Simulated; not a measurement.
## CoMo: single point with PBE

CoMo:

```xyz
2
Lattice="2.5871 0.0000 0.0000 -1.2936 2.2405 0.0000 0.0000 0.0000 4.1836" Properties=species:S:1:pos:R:3 pbc="T T T"
Mo    0.0000    1.4937    0.0000
Co    1.2936    0.7468    2.0918
```

The cell comes from a database or a generator and needn't be the stable form of this composition.

The cell isn't the ideal one: strain = -0.04.

* Program: an electronic-structure code
* Task: single point
* Functional: PBE
* Potentials or basis: all-electron LAPW, scalar-relativistic
* Cutoff: 285 eV (chosen from the basis error)
* Basis error allowed: 0.001 eV/atom
* k mesh: 8 × 8 × 5
* Occupations: fermi-dirac, width 0.05 eV
* Spin: collinear spin, ferromagnetic start
* Starting moments: [1.0, 2.0] μB

The pressure is 26.1 GPa, the band gap on the k mesh is none (metal or under the smearing width) and the net moment is 0.44 μB per cell. The absolute moment is 0.59 μB per cell and the site moments are Mo -0.04; Co +0.51 μB.

Stress tensor (GPa, compression positive):
```
30.06  0.00  0.00
 0.00 30.06  0.00
 0.00  0.00 18.17
```

Levels at points of the mesh, in eV from the Fermi level:
Spin up:
| k point | band 22 | band 23 | band 24 | band 25 | band 26 | band 27 |
| --- | --- | --- | --- | --- | --- | --- |
| (0.00, 0.00, 0.00) | -1.10 | -1.10 | -0.65 | -0.65 | 1.16 | 3.29 |
| (0.00, -0.50, 0.00) | -1.56 | -1.15 | -0.18 | 2.85 | 3.23 | 5.79 |
Spin down:
| k point | band 19 | band 20 | band 21 | band 22 | band 23 | band 24 | band 25 | band 26 | band 27 | band 28 |
| --- | --- | --- | --- | --- | --- | --- | --- | --- | --- | --- |
| (0.00, 0.00, 0.00) | -1.50 | -1.33 | -1.33 | -0.72 | -0.72 | -0.61 | -0.61 | 1.13 | 3.30 | 3.30 |
| (0.00, -0.50, 0.00) | -3.87 | -1.70 | -1.45 | -1.33 | -0.85 | 0.55 | 2.95 | 3.53 | 5.76 | 7.96 |

Run time: 17 s on 2 threads of Arm Neoverse V2, with other jobs on the host, peak memory 0.42 GiB.

Caveat: the k mesh is thin for a metal, which can move the energy by tens of meV per atom.
